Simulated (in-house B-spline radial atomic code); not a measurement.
# Cf⁶³⁺: excited configurations

How much energy does it take to promote electrons of Cf⁶³⁺ to other shells? Each configuration is solved by itself and compared with the reference.

Program: in-house B-spline radial atomic code version 1. Level of theory: Dirac-Hartree-Fock, average of configuration, Fermi nucleus, basis-set limit. These are calculated values, not measurements, unless marked.

## Step 1: The atom as given

| Property | Result |
| --- | --- |
| element | californium (Z = 98) |
| charge | +63 |
| electrons | 35 |
| configuration | [Ar] 3d10 4s2 4p5 |
| Hamiltonian | Dirac-Coulomb |
| nucleus | Fermi, rms radius 5.843 fm |

The outer shells:

[Ar] 3d10 4s2 4p5
```
[Ar] core
3d [↑↓][↑↓][↑↓][↑↓][↑↓]
4s [↑↓]
4p [↑↓][↑↓][↑ ]
```

The boxes draw the filling by Hund's rule, which heavy ions in jj coupling don't follow; these runs average over all states of the configuration.

Settings, as recorded:

```ini
Z = 98
electrons = 35.0
configuration = [Ar] 3d10 4s2 4p5
hamiltonian = dirac
method = hf
spin_polarised = False
nucleus = fermi
rms_radius = 5.843482606682491
mass_number = 251
atomic_mass = 251.079587171
speed_of_light = 137.035999084
```

This reference run was done before. Its total energy is -29689.673914 hartree, and its levels are (the highest eight at most):

| orbital | occupation | energy (eV) | <r> (bohr) |
| --- | --- | --- | --- |
| 3s1/2 | 2 | -10514.7 | 0.1315 |
| 3p1/2 | 2 | -10118.2 | 0.1230 |
| 3p3/2 | 4 | -8822.24 | 0.1414 |
| 3d3/2 | 4 | -8226.67 | 0.1214 |
| 3d5/2 | 6 | -7972.75 | 0.1267 |
| 4s1/2 | 2 | -5041.99 | 0.2635 |
| 4p1/2 | 1.66667 | -4856.68 | 0.2581 |
| 4p3/2 | 3.33333 | -4416.79 | 0.2844 |

## Step 2: Configuration [Ar] 3d9 4s2 4p5 5f1

Settings: those of step 1 with these lines changed.

```diff
@@ -2,3 +2,3 @@
 electrons = 35.0
-configuration = [Ar] 3d10 4s2 4p5
+configuration = [Ar] 3d9 4s2 4p5 5f1
 hamiltonian = dirac
```

The program writes no log. Results of the run, from its result record (rounded, main fields):

```text
{
  "status": "converged",
  "scf [iteration, energy, orbital gradient]": [
    [1, -29320.1372997, 15.2],
    [2, -29478.5700228, 1.56],
    [3, -29480.1829979, 0.697],
    [4, -29480.5030844, 0.311],
    [5, -29480.5809075, 0.0334],
    [6, -29480.581909, 0.000195],
    [7, -29480.581909, 4.2e-06],
    [8, -29480.581909, 5.75e-08]
  ],
  "energy [hartree]": {"total": -29480.581909, "kinetic": 38285.4532911, "nuclear": -72189.9536228, "coulomb": 4780.98688788, "exact_exchange": -357.068465176},
  "breit [hartree]": {"gaunt": 49.95183, "retardation": -5.048116, "frequency_dependence": -1.364855},
  "qed [hartree]": {"self_energy": 44.88138, "uehling": -12.40378, "wichmann_kroll": 0.7064841},
  "recoil [hartree]": 0.0382495,
  "total_with_corrections [hartree]": -29403.8207159,
  "orbitals [hartree, bohr; first row names the columns]": [
    ["name", "occ", "eps", "<r>"],
    ["1s1/2", 2.0, -5145.2267, 0.0124],
    ["2s1/2", 2.0, -1110.5165, 0.05105],
    ["2p1/2", 2.0, -1077.7321, 0.040985],
    ["2p3/2", 4.0, -883.38095, 0.051955],
    ["3s1/2", 2.0, -390.03609, 0.13108],
    ["3p1/2", 2.0, -375.57938, 0.12262],
    ["3p3/2", 4.0, -327.59414, 0.14083],
    ["3d3/2", 3.6, -306.37922, 0.12077],
    ["3d5/2", 5.4, -296.9449, 0.12605],
    ["4s1/2", 2.0, -187.01814, 0.262],
    ["4p1/2", 1.6667, -180.27179, 0.25648],
    ["4p3/2", 3.3333, -163.86723, 0.28256],
    ["5f5/2", 0.42857, -87.687222, 0.4521],
    ["5f7/2", 0.57143, -87.185725, 0.45559]
  ],
  "sum_r [bohr^k]": {"-1": 736.8791, "1": 4.95025, "2": 1.168422},
  "energy_minus_base [hartree]": 209.092005,
  "energy_minus_base_with_corrections [hartree]": 208.738065
}
```

It took 0.5 s on 1 thread, shared host.

energy_minus_base is the energy less that of the reference run.

## Step 3: Configuration [Ne] 3s2 3p5 3d10 4s2 4p5 5d1

Settings: those of step 2 with these lines changed.

```diff
@@ -2,3 +2,3 @@
 electrons = 35.0
-configuration = [Ar] 3d9 4s2 4p5 5f1
+configuration = [Ne] 3s2 3p5 3d10 4s2 4p5 5d1
 hamiltonian = dirac
```

Result record:

```text
{
  "status": "converged",
  "scf [iteration, energy, orbital gradient]": [
    [1, -29278.3668449, 56.6],
    [2, -29120.2936417, 36.9],
    [3, -29428.8469888, 4.35],
    [4, -29437.2063433, 3.95],
    [5, -29441.8318841, 1.36],
    [6, -29442.746195, 0.552],
    [7, -29442.9170116, 0.122],
    [8, -29442.9203383, 0.0141],
    [9, -29442.9203612, 0.00195],
    [10, -29442.9203621, 0.00048],
    [11, -29442.9203621, 5.4e-05],
    [12, -29442.9203621, 2.14e-05],
    [13, -29442.9203621, 1.49e-06],
    [14, -29442.9203621, 4.96e-07]
  ],
  "energy [hartree]": {"total": -29442.9203621, "kinetic": 38186.8000604, "nuclear": -72059.3250594, "coulomb": 4784.84642692, "exact_exchange": -355.241790105},
  "breit [hartree]": {"gaunt": 49.5863, "retardation": -4.999077, "frequency_dependence": -1.330103},
  "qed [hartree]": {"self_energy": 44.7736, "uehling": -12.38948, "wichmann_kroll": 0.7054429},
  "recoil [hartree]": 0.03820138,
  "total_with_corrections [hartree]": -29366.5354815,
  "orbitals [hartree, bohr; first row names the columns]": [
    ["name", "occ", "eps", "<r>"],
    ["1s1/2", 2.0, -5146.0354, 0.012399],
    ["2s1/2", 2.0, -1110.2035, 0.051044],
    ["2p1/2", 2.0, -1077.5134, 0.041015],
    ["2p3/2", 4.0, -883.03186, 0.052013],
    ["3s1/2", 2.0, -389.50026, 0.13115],
    ["3p1/2", 1.6667, -351.74068, 0.11386],
    ["3p3/2", 3.3333, -305.66731, 0.13062],
    ["3d3/2", 4.0, -305.92041, 0.12087],
    ["3d5/2", 6.0, -296.52419, 0.12615],
    ["4s1/2", 2.0, -187.01674, 0.26205],
    ["4p1/2", 1.6667, -204.11041, 0.26525],
    ["4p3/2", 3.3333, -185.88953, 0.29275],
    ["5d3/2", 0.4, -93.78613, 0.46714],
    ["5d5/2", 0.6, -92.278216, 0.47559]
  ],
  "sum_r [bohr^k]": {"-1": 735.5459, "1": 4.958998, "2": 1.183596},
  "energy_minus_base [hartree]": 246.753552,
  "energy_minus_base_with_corrections [hartree]": 246.0233
}
```

Wall time 0.6 s (1 thread, shared host).

## Step 4: Configuration [Ar] 3d10 4s1 4p5 5g1

Settings: those of step 3 with these lines changed.

```diff
@@ -2,3 +2,3 @@
 electrons = 35.0
-configuration = [Ne] 3s2 3p5 3d10 4s2 4p5 5d1
+configuration = [Ar] 3d10 4s1 4p5 5g1
 hamiltonian = dirac
```

Result record:

```text
{
  "status": "converged",
  "scf [iteration, energy, orbital gradient]": [
    [1, -29424.8453952, 15.0],
    [2, -29585.6278124, 1.67],
    [3, -29587.4672616, 0.739],
    [4, -29587.8268169, 0.329],
    [5, -29587.9124273, 0.0361],
    [6, -29587.9136697, 0.000198],
    [7, -29587.9136697, 2.99e-06],
    [8, -29587.9136697, 3.45e-08]
  ],
  "energy [hartree]": {"total": -29587.9136697, "kinetic": 38334.2472707, "nuclear": -72428.7778021, "coulomb": 4869.08233194, "exact_exchange": -362.465470272},
  "breit [hartree]": {"gaunt": 50.12021, "retardation": -5.066961, "frequency_dependence": -1.36958},
  "qed [hartree]": {"self_energy": 44.63146, "uehling": -12.33136, "wichmann_kroll": 0.7026212},
  "recoil [hartree]": 0.03813051,
  "total_with_corrections [hartree]": -29511.1891447,
  "orbitals [hartree, bohr; first row names the columns]": [
    ["name", "occ", "eps", "<r>"],
    ["1s1/2", 2.0, -5141.8762, 0.0124],
    ["2s1/2", 2.0, -1106.8791, 0.05107],
    ["2p1/2", 2.0, -1074.1736, 0.040995],
    ["2p3/2", 4.0, -879.86033, 0.051981],
    ["3s1/2", 2.0, -387.66729, 0.13149],
    ["3p1/2", 2.0, -373.25394, 0.12293],
    ["3p3/2", 4.0, -325.52761, 0.1412],
    ["3d3/2", 4.0, -303.76842, 0.12123],
    ["3d5/2", 6.0, -294.40726, 0.12655],
    ["4s1/2", 1.0, -186.16586, 0.26277],
    ["4p1/2", 1.6667, -179.00534, 0.2575],
    ["4p3/2", 3.3333, -162.75393, 0.28384],
    ["5g7/2", 0.44444, -83.618446, 0.41308],
    ["5g9/2", 0.55556, -83.416613, 0.41491]
  ],
  "sum_r [bohr^k]": {"-1": 739.3145, "1": 4.786864, "2": 1.068471},
  "energy_minus_base [hartree]": 101.760245,
  "energy_minus_base_with_corrections [hartree]": 101.369636
}
```

Run time: 0.49 s. Hardware: 1 thread, shared host.

## Step 5: Run with [Ar] 3d10 4s1 4p5 7d1

Settings: those of step 4 with these lines changed.

```diff
@@ -2,3 +2,3 @@
 electrons = 35.0
-configuration = [Ar] 3d10 4s1 4p5 5g1
+configuration = [Ar] 3d10 4s1 4p5 7d1
 hamiltonian = dirac
```

Result record:

```text
{
  "status": "converged",
  "scf [iteration, energy, orbital gradient]": [
    [1, -29387.0483052, 15.0],
    [2, -29547.4983535, 1.67],
    [3, -29549.4500754, 0.738],
    [4, -29549.8298061, 0.326],
    [5, -29549.9194181, 0.0376],
    [6, -29549.9207942, 0.000226],
    [7, -29549.9207943, 2.52e-06],
    [8, -29549.9207943, 3.48e-08]
  ],
  "energy [hartree]": {"total": -29549.9207943, "kinetic": 38297.1941061, "nuclear": -72310.1911028, "coulomb": 4825.4214349, "exact_exchange": -362.345232497},
  "breit [hartree]": {"gaunt": 50.14314, "retardation": -5.071329, "frequency_dependence": -1.369886},
  "qed [hartree]": {"self_energy": 44.63253, "uehling": -12.33134, "wichmann_kroll": 0.7026209},
  "recoil [hartree]": 0.03800257,
  "total_with_corrections [hartree]": -29473.1770546,
  "orbitals [hartree, bohr; first row names the columns]": [
    ["name", "occ", "eps", "<r>"],
    ["1s1/2", 2.0, -5143.0872, 0.0124],
    ["2s1/2", 2.0, -1108.1226, 0.051072],
    ["2p1/2", 2.0, -1075.4077, 0.040996],
    ["2p3/2", 4.0, -881.10609, 0.051983],
    ["3s1/2", 2.0, -388.98911, 0.1315],
    ["3p1/2", 2.0, -374.5689, 0.12294],
    ["3p3/2", 4.0, -326.85302, 0.14121],
    ["3d3/2", 4.0, -305.08047, 0.12124],
    ["3d5/2", 6.0, -295.7231, 0.12656],
    ["4s1/2", 1.0, -187.43091, 0.26256],
    ["4p1/2", 1.6667, -180.27151, 0.25728],
    ["4p3/2", 3.3333, -163.98065, 0.28349],
    ["7d3/2", 0.4, -45.817912, 1.0017],
    ["7d5/2", 0.6, -45.306485, 1.0136]
  ],
  "sum_r [bohr^k]": {"-1": 738.1044, "1": 5.380026, "2": 2.023465},
  "energy_minus_base [hartree]": 139.75312,
  "energy_minus_base_with_corrections [hartree]": 139.381726
}
```

Wall time 0.39 s (1 thread, shared host).

## Step 6: [Ar] 3d10 4s2 4p4 8d1

Settings: those of step 5 with these lines changed.

```diff
@@ -2,3 +2,3 @@
 electrons = 35.0
-configuration = [Ar] 3d10 4s1 4p5 7d1
+configuration = [Ar] 3d10 4s2 4p4 8d1
 hamiltonian = dirac
```

Result record:

```text
{
  "status": "converged",
  "scf [iteration, energy, orbital gradient]": [
    [1, -29393.5103216, 14.7],
    [2, -29554.0951146, 1.61],
    [3, -29555.9961396, 0.713],
    [4, -29556.3672448, 0.315],
    [5, -29556.4552427, 0.0364],
    [6, -29556.456559, 0.000204],
    [7, -29556.456559, 3.91e-06],
    [8, -29556.456559, 5.06e-08]
  ],
  "energy [hartree]": {"total": -29556.456559, "kinetic": 38338.4168894, "nuclear": -72350.4034837, "coulomb": 4819.4689466, "exact_exchange": -363.938911321},
  "breit [hartree]": {"gaunt": 50.1004, "retardation": -5.058106, "frequency_dependence": -1.353679},
  "qed [hartree]": {"self_energy": 44.83149, "uehling": -12.39442, "wichmann_kroll": 0.7058739},
  "recoil [hartree]": 0.03816049,
  "total_with_corrections [hartree]": -29479.5868397,
  "orbitals [hartree, bohr; first row names the columns]": [
    ["name", "occ", "eps", "<r>"],
    ["1s1/2", 2.0, -5143.3376, 0.0124],
    ["2s1/2", 2.0, -1108.4224, 0.051064],
    ["2p1/2", 2.0, -1075.6171, 0.040997],
    ["2p3/2", 4.0, -881.31573, 0.051984],
    ["3s1/2", 2.0, -389.27985, 0.13138],
    ["3p1/2", 2.0, -374.72756, 0.12294],
    ["3p3/2", 4.0, -327.01837, 0.14123],
    ["3d3/2", 4.0, -305.25999, 0.12124],
    ["3d5/2", 6.0, -295.90329, 0.12656],
    ["4s1/2", 2.0, -187.26366, 0.26271],
    ["4p1/2", 1.3333, -180.69229, 0.25726],
    ["4p3/2", 2.6667, -164.4193, 0.28333],
    ["8d3/2", 0.4, -34.661482, 1.3386],
    ["8d5/2", 0.6, -34.325053, 1.3523]
  ],
  "sum_r [bohr^k]": {"-1": 738.5162, "1": 5.705532, "2": 2.905113},
  "energy_minus_base [hartree]": 133.217355,
  "energy_minus_base_with_corrections [hartree]": 132.971941
}
```

It took 0.73 s on 1 thread, shared host.

Radial density 4πr²n(r) and radial functions P(r) = rR(r):

| r (bohr) | 4πr²n | 4p3/2 | 8d5/2 |
| --- | --- | --- | --- |
| 0.00140 | 48.34 | 0.0169 | 0.0001 |
| 0.00215 | 76.32 | 0.0362 | 0.0002 |
| 0.00329 | 110.9 | 0.0757 | 0.0006 |
| 0.00505 | 143.6 | 0.1541 | 0.0020 |
| 0.00774 | 157.8 | 0.2976 | 0.0062 |
| 0.0119 | 145.8 | 0.5331 | 0.0190 |
| 0.0182 | 137.4 | 0.8317 | 0.0534 |
| 0.0279 | 170.4 | 1.0252 | 0.1346 |
| 0.0428 | 184.7 | 0.7156 | 0.2824 |
| 0.0657 | 143.1 | -0.3858 | 0.4253 |
| 0.101 | 169.0 | -1.4072 | 0.2753 |
| 0.155 | 111.7 | -0.3581 | -0.3282 |
| 0.237 | 44.23 | 1.9351 | -0.3319 |
| 0.364 | 15.60 | 1.7221 | 0.6051 |
| 0.558 | 0.7469 | 0.3123 | -0.5862 |
| 0.855 | 0.4178 | 0.0077 | 0.6238 |
| 1.31 | 0.6067 | 0.0000 | -0.7527 |
| 2.01 | 0.2153 | 0.0000 | -0.4746 |
| 3.09 | 9.018e-06 | 0.0000 | -0.0032 |
| 4.73 | 9.135e-08 | 0.0000 | -0.0003 |

Clear maxima of the radial density (full grid of the record): 0.0077, 0.035, 0.10, 0.85, 1.6 bohr.

## Step 7: Energies above the reference

| net move | configuration | energy above the reference (eV) | with Breit, QED, recoil (eV) | largest <r> (bohr) |
| --- | --- | --- | --- | --- |
| 4s → 5g | [Ar] 3d10 4s1 4p5 5g1 | 2769.04 | 2758.41 | 0.415 |
| 4p → 8d | [Ar] 3d10 4s2 4p4 8d1 | 3625.03 | 3618.35 | 1.35 |
| 4s → 7d | [Ar] 3d10 4s1 4p5 7d1 | 3802.88 | 3792.77 | 1.01 |
| 3d → 5f | [Ar] 3d9 4s2 4p5 5f1 | 5689.68 | 5680.05 | 0.456 |
| 3p → 5d | [Ne] 3s2 3p5 3d10 4s2 4p5 5d1 | 6714.51 | 6694.64 | 0.476 |

Quantum defects of the promoted electron, δ = n − ζ/√(−2ε) with ζ = 64 and ε its orbital energy in hartree:

| promotion | δ |
| --- | --- |
| 4s → 5g | 0.048 |
| 4p → 8d | 0.291 |
| 4s → 7d | 0.292 |
| 3d → 5f | 0.159 |
| 3p → 5d | 0.304 |

At the bottom stands 4s → 5g (2769.04 eV), at the top 3p → 5d (6714.51 eV). 2 of them lie more than 2 % above the ionisation threshold that Koopmans' theorem gives (4416.79 eV), where such states can decay by emitting an electron. Two partly filled shells share a symmetry and can mix in the average, which may lower the energy, for: 3p → 5d. These are averages over configurations, without correlation, not spectroscopic levels.
